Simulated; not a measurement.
GeSb2Te4: the effect of target pressure

The system is GeSb2Te4.

```xyz
7
Lattice="2.1593 1.2467 13.2280 -2.1593 1.2467 13.2280 0.0000 -2.4933 13.2280" Properties=species:S:1:pos:R:3 pbc="T T T"
Te    0.0000    0.0000   28.1349
Te    0.0000    0.0000   11.5492
Te    0.0000    0.0000   22.6074
Te    0.0000    0.0000   17.0768
Sb    0.0000    0.0000   34.1050
Sb    0.0000    0.0000    5.5792
Ge    0.0000    0.0000    0.0000
```

The cell is a database's computed one.

Alike in all runs:

| Property | Result |
| --- | --- |
| Program | unnamed code |
| Task | relaxation of cell and atoms |
| Functional | PBEsol |
| Potentials or basis | built-in PAW |
| Cutoff | 420 eV (not typed: the program's choice for these potentials) |
| k mesh | 7 × 7 × 7 |
| Occupations | fermi-dirac, width 0.05 eV |
| Spin | no spin polarisation |

Each run relaxes the cell or the atoms first.

Question: One run gave: relaxed volume 28.85 Å³/atom. Which target pressure did it use?
A. 10 GPa
B. 5 GPa
C. 30 GPa
D. 2 GPa
E. 0 GPa

Answer: E.

```csv
target pressure,relaxed volume (Å³/atom)
0 GPa,28.85
2 GPa,27.89
5 GPa,26.71
10 GPa,24.83
20 GPa,22.18
30 GPa,20.50
```

Caveats: the plane-wave basis is chosen anew once the cell has moved, so the energies of steps on either side of that aren't comparable; the PAW data sets come from PBE, with cores solved anew for the run's functional, which leaves a small shift of forces and pressure; the volume moved by over 15 % (some runs).

Timing: 6 timed runs behind this (PBEsol cell relaxation; inputs of 7 atoms) took 53 s to 2.1 min of wall time each (median 71 s), on 4 threads of Intel Xeon Platinum 8259CL (Skylake/Cascade Lake). Launch command: `dft run input.yaml --threads 4 --pin off --max-ram 11264MiB --backend cpu --events-out ev --progress --plain --runs-dir out`. The hosts were shared with other jobs. The program was a development build.
